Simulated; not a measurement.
# C₂H₇OSi radical: one molecule under many settings

Aim: run C₂H₇OSi radical under a spread of inputs, and see what each costs and gives.

Method: the settings change from run to run; program: unnamed code, Gaussian basis.

**1. The geometry**

The structure was relaxed beforehand with PBE0-D4 in a triple-zeta def2 set.

SMILES `[CH2][SiH](C)O`, 11 atoms, charge 0, spin multiplicity 2.

Atoms are counted from 1 here; the program's logs count them from 0.

Bond lengths: C1–Si2 1.844 Å, C1–H5 1.086 Å, C1–H6 1.087 Å, Si2–C3 1.865 Å, Si2–O4 1.654 Å, Si2–H7 1.488 Å, C3–H8 1.094 Å, C3–H9 1.093 Å, C3–H10 1.092 Å, O4–H11 0.958 Å. Angles: Si2–C1–H5 123.2°, Si2–C1–H6 122.4°, H5–C1–H6 114.3°, C1–Si2–C3 109.6°, C1–Si2–O4 110.8°, C1–Si2–H7 110.5°, C3–Si2–O4 112.4°, C3–Si2–H7 109.9°, O4–Si2–H7 103.5°, Si2–C3–H8 110.5°, Si2–C3–H9 111.6°, Si2–C3–H10 110.7°, H8–C3–H9 107.8°, H8–C3–H10 108.0°, H9–C3–H10 108.2°, Si2–O4–H11 116.9°.

Geometry (Å):

```
atom    x (Å)    y (Å)    z (Å)
  C1  -1.2255   1.1264   0.3935
 Si2  -0.1242   0.0252  -0.5938
  C3   1.4120  -0.3645   0.3884
  O4  -0.9303  -1.3388  -1.0696
  H5  -0.8967   1.6539   1.2846
  H6  -2.2524   1.3341   0.1051
  H7   0.2468   0.6760  -1.8789
  H8   1.9604   0.5529   0.6209
  H9   1.1701  -0.8582   1.3335
 H10   2.0765  -1.0209  -0.1781
 H11  -1.3715  -1.8432  -0.3850
```

**2. PBE-QIDH/cc-pVDZ**

Set apart from the defaults: charge -1, multiplicity 1, unrestricted orbitals, high accuracy.

in.yaml

```yaml
crystal:
  periodic: [false, false, false]
  atoms:
    - {symbol: C, position_ang: [-1.225541, 1.126386, 0.393531]}
    - {symbol: Si, position_ang: [-0.124217, 0.025240, -0.593754]}
    - {symbol: C, position_ang: [1.412049, -0.364518, 0.388378]}
    - {symbol: O, position_ang: [-0.930288, -1.338792, -1.069598]}
    - {symbol: H, position_ang: [-0.896667, 1.653919, 1.284581]}
    - {symbol: H, position_ang: [-2.252447, 1.334114, 0.105056]}
    - {symbol: H, position_ang: [0.246846, 0.675988, -1.878884]}
    - {symbol: H, position_ang: [1.960428, 0.552946, 0.620935]}
    - {symbol: H, position_ang: [1.170122, -0.858154, 1.333542]}
    - {symbol: H, position_ang: [2.076477, -1.020891, -0.178118]}
    - {symbol: H, position_ang: [-1.371463, -1.843236, -0.384972]}
basis:
  gaussian: {orbitals: cc-pVDZ}
total_charge: -1
magnetization: {spin_polarized: true, initial_magnetization: 0}
hamiltonian: {xc: {name: PBE-QIDH}}
accuracy: high
output: {forces: true}
```

Launch:

```sh
> dft run in.yaml --threads 4 --pin off --events-out ev --progress --plain --max-ram 10444MiB
```

Output, shortened:

```text
Functional definition: PBE-QIDH
  name "PBE-QIDH"
  cite "Brémond, Sancho-García, Pérez-Jiménez & Adamo, J. Chem. Phys. 141, 031101 (2014) doi:10.1063/1.4890314"
  cite "Perdew, Burke & Ernzerhof, Phys. Rev. Lett. 77, 3865 (1996) doi:10.1103/PhysRevLett.77.3865"
[...]
2251 factors; integrals over basis functions are off by at most 3.7e-9 eV
[...]
mean field -12094.28391292 eV, -444.4567359997 hartree, gradient 6.5e-8 eV, S^2 0.000000; 0 other end points of the search recorded, 0 dependent functions left out
8 core orbitals not correlated: weight in the atoms' cores, before any rotation towards them, 1.000 or more for the frozen orbitals, at most 0.000 for the correlated occupied ones
reference -12094.28391407 eV, -444.4567360420 hartree; 13, 13 occupied and 74, 74 virtual orbitals, 2251 factors
second order -18.16432445 eV of doubles, -0.00000000 eV of singles
[...]
Total energy: -12100.33868889 eV, -444.6792449124 hartree
Atom 0 at    -1.225541     1.126386     0.393531 Å, force     1.237166    -1.337943    -0.572064 eV/Å
Atom 1 at    -0.124217     0.025240    -0.593754 Å, force    -2.320641     3.713108     2.613772 eV/Å
Atom 2 at     1.412049    -0.364518     0.388378 Å, force     0.675918    -0.235155    -0.088041 eV/Å
Atom 3 at    -0.930288    -1.338792    -1.069598 Å, force    -0.348603    -2.218963    -1.486341 eV/Å
Atom 4 at    -0.896667     1.653919     1.284581 Å, force     0.175444     0.114011     0.337098 eV/Å
Atom 5 at    -2.252447     1.334114     0.105056 Å, force    -0.309660     0.118103    -0.247495 eV/Å
Atom 6 at     0.246846     0.675988    -1.878884 Å, force     0.551726    -0.611561    -0.819100 eV/Å
Atom 7 at     1.960428     0.552946     0.620935 Å, force     0.084499     0.175124     0.025245 eV/Å
Atom 8 at     1.170122    -0.858154     1.333542 Å, force    -0.151409    -0.045120     0.109035 eV/Å
Atom 9 at     2.076477    -1.020891    -0.178118 Å, force     0.337397    -0.208754    -0.078003 eV/Å
Atom 10 at    -1.371463    -1.843236    -0.384972 Å, force     0.068163     0.537150     0.205894 eV/Å
Dipole moment:     0.510814    -0.772968     0.048805 e Å
```

Run time: 17 s. Hardware: 4 threads of Arm Neoverse V1, shared host; peak memory 0.84 GiB.

Largest force 5.099 eV/Å, ⟨S²⟩ 0.000.

**3. wB97M-V/def2-mTZVPP**

Options: charge -1, multiplicity 1, atoms shaken by 0.08 Å, the search for lower states set to full.

in.yaml

```yaml
crystal:
  periodic: [false, false, false]
  atoms:
    - {symbol: C, position_ang: [-1.189740, 1.216785, 0.392547]}
    - {symbol: Si, position_ang: [-0.108086, -0.067154, -0.674151]}
    - {symbol: C, position_ang: [1.536497, -0.359863, 0.463857]}
    - {symbol: O, position_ang: [-0.935015, -1.195218, -1.018164]}
    - {symbol: H, position_ang: [-0.985594, 1.655691, 1.253213]}
    - {symbol: H, position_ang: [-2.238164, 1.259263, 0.104488]}
    - {symbol: H, position_ang: [0.179661, 0.787708, -1.961174]}
    - {symbol: H, position_ang: [1.856717, 0.613722, 0.607838]}
    - {symbol: H, position_ang: [1.105617, -0.846900, 1.359290]}
    - {symbol: H, position_ang: [2.016541, -0.892828, -0.150334]}
    - {symbol: H, position_ang: [-1.399739, -1.823782, -0.368986]}
basis:
  gaussian: {orbitals: def2-mTZVPP}
total_charge: -1
hamiltonian: {xc: {name: wB97M-V}}
scf: {lower_state_search: full}
output: {forces: true}
```

Same command.

Output, shortened:

```text
Functional definition: wB97M-V
  name "wB97M-V"
  cite "Mardirossian & Head-Gordon, J. Chem. Phys. 144, 214110 (2016) doi:10.1063/1.4952647"
  cite "Becke, J. Chem. Phys. 107, 8554 (1997) doi:10.1063/1.475007"
  cite "Vydrov & Van Voorhis, J. Chem. Phys. 133, 244103 (2010) doi:10.1063/1.3521275"
  # Of w^i u^j: cxij and so on, Table III.
[...]
  gx(w, u) = 1 - cx + cx01*u + cx10*w
  gss(w, u) = css00 + css04*u^4 + css10*w + css20*w^2 + css43*w^4*u^3
  gos(w, u) = cos00 + cos10*w + (cos20 + cos21*u)*w^2 + (cos60 + cos61*u)*w^6
[...]
      + integral(e_c_pw_mod_opposite_spin*gos(b97_w_opposite, b97_u_opposite)) + vv10(b, c)
1152 factors; integrals over basis functions are off by at most 1.4e-3 eV
324 factors; integrals over basis functions are off by at most 5.0e-6 eV
[...]
Atom 1 at    -0.108086    -0.067154    -0.674151 Å, force     4.456613    14.169332     6.198651 eV/Å
Atom 2 at     1.536497    -0.359863     0.463857 Å, force    -6.585221     2.043272     2.675044 eV/Å
Atom 3 at    -0.935015    -1.195218    -1.018164 Å, force    -7.298218   -12.150177    -2.293722 eV/Å
Atom 4 at    -0.985594     1.655691     1.253213 Å, force     1.215575     1.868610     4.014622 eV/Å
Atom 5 at    -2.238164     1.259263     0.104488 Å, force    -0.145894     0.135594    -0.151443 eV/Å
Atom 6 at     0.179661     0.787708    -1.961174 Å, force     0.363286    -1.466932     0.398343 eV/Å
Atom 7 at     1.856717     0.613722     0.607838 Å, force     0.915593     1.763994     0.496188 eV/Å
Atom 8 at     1.105617    -0.846900     1.359290 Å, force     0.603088     0.226098    -0.471670 eV/Å
Atom 9 at     2.016541    -0.892828    -0.150334 Å, force     4.792120    -4.464327    -4.078604 eV/Å
Atom 10 at    -1.399739    -1.823782    -0.368986 Å, force     1.166059     2.036857    -1.461955 eV/Å
Dipole moment:     0.407496    -1.199495    -0.196451 e Å
```

It took 6.5 s on 4 threads of Arm Neoverse V1, shared host.

Largest force 16.095 eV/Å.

**4. PBE/6-31++G****

Set apart from the defaults: multiplicity 4, D4 dispersion, high accuracy.

in.yaml

```yaml
crystal:
  periodic: [false, false, false]
  atoms:
    - {symbol: C, position_ang: [-1.225541, 1.126386, 0.393531]}
    - {symbol: Si, position_ang: [-0.124217, 0.025240, -0.593754]}
    - {symbol: C, position_ang: [1.412049, -0.364518, 0.388378]}
    - {symbol: O, position_ang: [-0.930288, -1.338792, -1.069598]}
    - {symbol: H, position_ang: [-0.896667, 1.653919, 1.284581]}
    - {symbol: H, position_ang: [-2.252447, 1.334114, 0.105056]}
    - {symbol: H, position_ang: [0.246846, 0.675988, -1.878884]}
    - {symbol: H, position_ang: [1.960428, 0.552946, 0.620935]}
    - {symbol: H, position_ang: [1.170122, -0.858154, 1.333542]}
    - {symbol: H, position_ang: [2.076477, -1.020891, -0.178118]}
    - {symbol: H, position_ang: [-1.371463, -1.843236, -0.384972]}
basis:
  gaussian: {orbitals: "6-31++G**"}
magnetization: {spin_polarized: true, initial_magnetization: 3}
hamiltonian: {xc: {name: PBE}, dispersion: d4}
accuracy: high
output: {forces: true}
```

Launched as before.

Output, shortened:

```text
Functional definition: PBE
  name "PBE"
  cite "Perdew, Burke & Ernzerhof, Phys. Rev. Lett. 77, 3865 (1996) doi:10.1103/PhysRevLett.77.3865"
  parent pbe
[...]
2656 factors; integrals over basis functions are off by at most 3.7e-9 eV
[...]
mean field -12096.62330007 eV, -444.5427068917 hartree, gradient 4.3e-8 eV, S^2 3.755588; 6 other end points of the search recorded, 0 dependent functions left out
[...]
reference -12096.62330457 eV, -444.5427070573 hartree; 22, 19 occupied and 100, 103 virtual orbitals, 2656 factors
Total energy: -12096.82011521 eV, -444.5499397148 hartree
Atom 0 at    -1.225541     1.126386     0.393531 Å, force    -0.372994     0.466375     0.763608 eV/Å
Atom 1 at    -0.124217     0.025240    -0.593754 Å, force    -0.284257     1.246195    -0.971499 eV/Å
Atom 2 at     1.412049    -0.364518     0.388378 Å, force     1.441490    -0.701016     1.249232 eV/Å
Atom 3 at    -0.930288    -1.338792    -1.069598 Å, force     0.876318     0.276366    -2.922817 eV/Å
Atom 4 at    -0.896667     1.653919     1.284581 Å, force     0.451658     0.199831     0.339909 eV/Å
Atom 5 at    -2.252447     1.334114     0.105056 Å, force    -0.262033    -0.170075    -0.411029 eV/Å
Atom 6 at     0.246846     0.675988    -1.878884 Å, force     0.267268     0.061373    -0.021254 eV/Å
Atom 7 at     1.960428     0.552946     0.620935 Å, force     0.027826     0.905773    -0.064081 eV/Å
Atom 8 at     1.170122    -0.858154     1.333542 Å, force    -0.402081    -0.134390     0.062572 eV/Å
Atom 9 at     2.076477    -1.020891    -0.178118 Å, force    -0.121179    -0.257365    -0.493049 eV/Å
Atom 10 at    -1.371463    -1.843236    -0.384972 Å, force    -1.622016    -1.893066     2.468407 eV/Å
Dipole moment:     0.529938     0.824834    -0.030284 e Å
```

Wall time 11 s (4 threads of Arm Neoverse V1, shared host); peak memory 0.52 GiB.

Largest force 3.508 eV/Å, dipole 4.71 D, ⟨S²⟩ 3.756.

**5. RPBE/6-31G**

Set apart from the defaults: restricted open-shell orbitals.

Edit in.yaml of step 4 so:

```diff
@@ -15,6 +15,4 @@
 basis:
-  gaussian: {orbitals: "6-31++G**"}
-magnetization: {spin_polarized: true, initial_magnetization: 3}
-hamiltonian: {xc: {name: PBE}, dispersion: d4}
-accuracy: high
-output: {forces: true}
+  gaussian: {orbitals: 6-31G}
+magnetization: {spin_polarized: false, initial_magnetization: 1}
+hamiltonian: {xc: {name: RPBE}}
```

Launched as before.

Output:

```text
Functional definition: RPBE
  name "RPBE"
  cite "Hammer, Hansen & Nørskov, Phys. Rev. B 59, 7413 (1999) doi:10.1103/PhysRevB.59.7413"
  cite "Perdew, Burke & Ernzerhof, Phys. Rev. Lett. 77, 3865 (1996) doi:10.1103/PhysRevLett.77.3865"
  parameter kappa = 0.804
  parameter beta = 0.06672455060314922
  exchange = rpbe_x(kappa = kappa, mu = beta*pi^2/3)
  correlation = pbe_c(beta = beta)
693 factors; integrals over basis functions are off by at most 2.4e-4 eV
mean field evaluation 1: about -12097.2997 eV, gradient 7.3e1 eV
mean field evaluation 2: about -12097.2706 eV, gradient 7.3e1 eV
mean field evaluation 4: about -12105.3074 eV, gradient 3.7e1 eV
mean field evaluation 8: about -12108.9081 eV, gradient 5.1e-1 eV
mean field evaluation 16: about -12108.9090 eV, gradient 4.2e-5 eV
mean field -12108.90900724 eV, -444.9941983028 hartree, gradient 4.2e-5 eV, S^2 0.750000; 0 other end points of the search recorded, 0 dependent functions left out
reference -12108.90903706 eV, -444.9941993987 hartree; 21, 20 occupied and 33, 34 virtual orbitals, 693 factors
Total energy: -12108.90903706 eV, -444.9941993987 hartree
```

Wall time 0.85 s (4 threads of Arm Neoverse V1, shared host).

(Part 1 of 2 ends here.)
